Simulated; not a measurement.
## HfZrCN under changes of volume

One of the cells (12.452 Å³/atom); the others are scaled copies at fixed shape and fractional positions:

```
CELL_PARAMETERS angstrom
1.63761 0.94547 5.36163
-1.63761 0.94547 5.36163
0.00000 -1.89095 5.36163
ATOMIC_POSITIONS crystal
Hf 0.00096 0.00096 0.00096
Zr 0.49870 0.49870 0.49870
N 0.25240 0.25240 0.25240
C 0.74794 0.74794 0.74794
```

The cell comes from a database or a generator and needn't be the stable form of this composition.

```yaml
Program: an electronic-structure code
Functional: LDA
Potentials_or_basis: built-in PAW
Cutoff: "420 eV (not typed: the program's choice for these potentials)"
k_mesh: 9 × 9 × 9
Occupations: fermi-dirac, width 0.05 eV
Spin: no spin polarisation
```

```csv
volume (Å³/atom),energy over the lowest point (meV/atom),pressure (GPa),largest force (eV/Å)
11.705,0.00,2.9,0.278
11.954,0.02,-2.8,0.226
12.203,8.55,-8.0,0.204
12.452,?,?,?
12.701,47.67,-16.8,0.162
12.950,76.77,-20.5,0.141
13.199,111.37,-23.9,0.130
```

Task: What does the run at 12.452 Å³/atom give?

Result: Energy over the lowest point 24.68 meV/atom; pressure -12.6 GPa; largest force 0.182 eV/Å.

Worked out: A Birch-Murnaghan fit of order 3 (a polynomial in V^(-2/3)) to the other rows has its minimum at 11.83 Å³/atom with B0 = V·E''(V) = 274 GPa and B' = 4.2 at fixed shape and positions, which overstates the stiffness. It gives 24.69 meV/atom at 12.452 Å³/atom, against the run's 24.68, and -dE/dV = -12.7 GPa, against -12.6.

Energies are extrapolated to zero smearing.

Caveats: the PAW data sets come from PBE, with cores solved anew for the run's functional, which leaves a small shift of forces and pressure.

Run times: 7 timed runs behind this (LDA single point; inputs of 4 atoms) needed 7 to 11 s of wall time each (median 7.7 s), on 2 threads of Arm Neoverse V1. Launch command: `dft run input.yaml --threads 2 --pin off --max-ram 5632MiB --backend cpu --events-out ev --progress --plain --runs-dir out`. The hosts were shared with other jobs. The program was a development build.
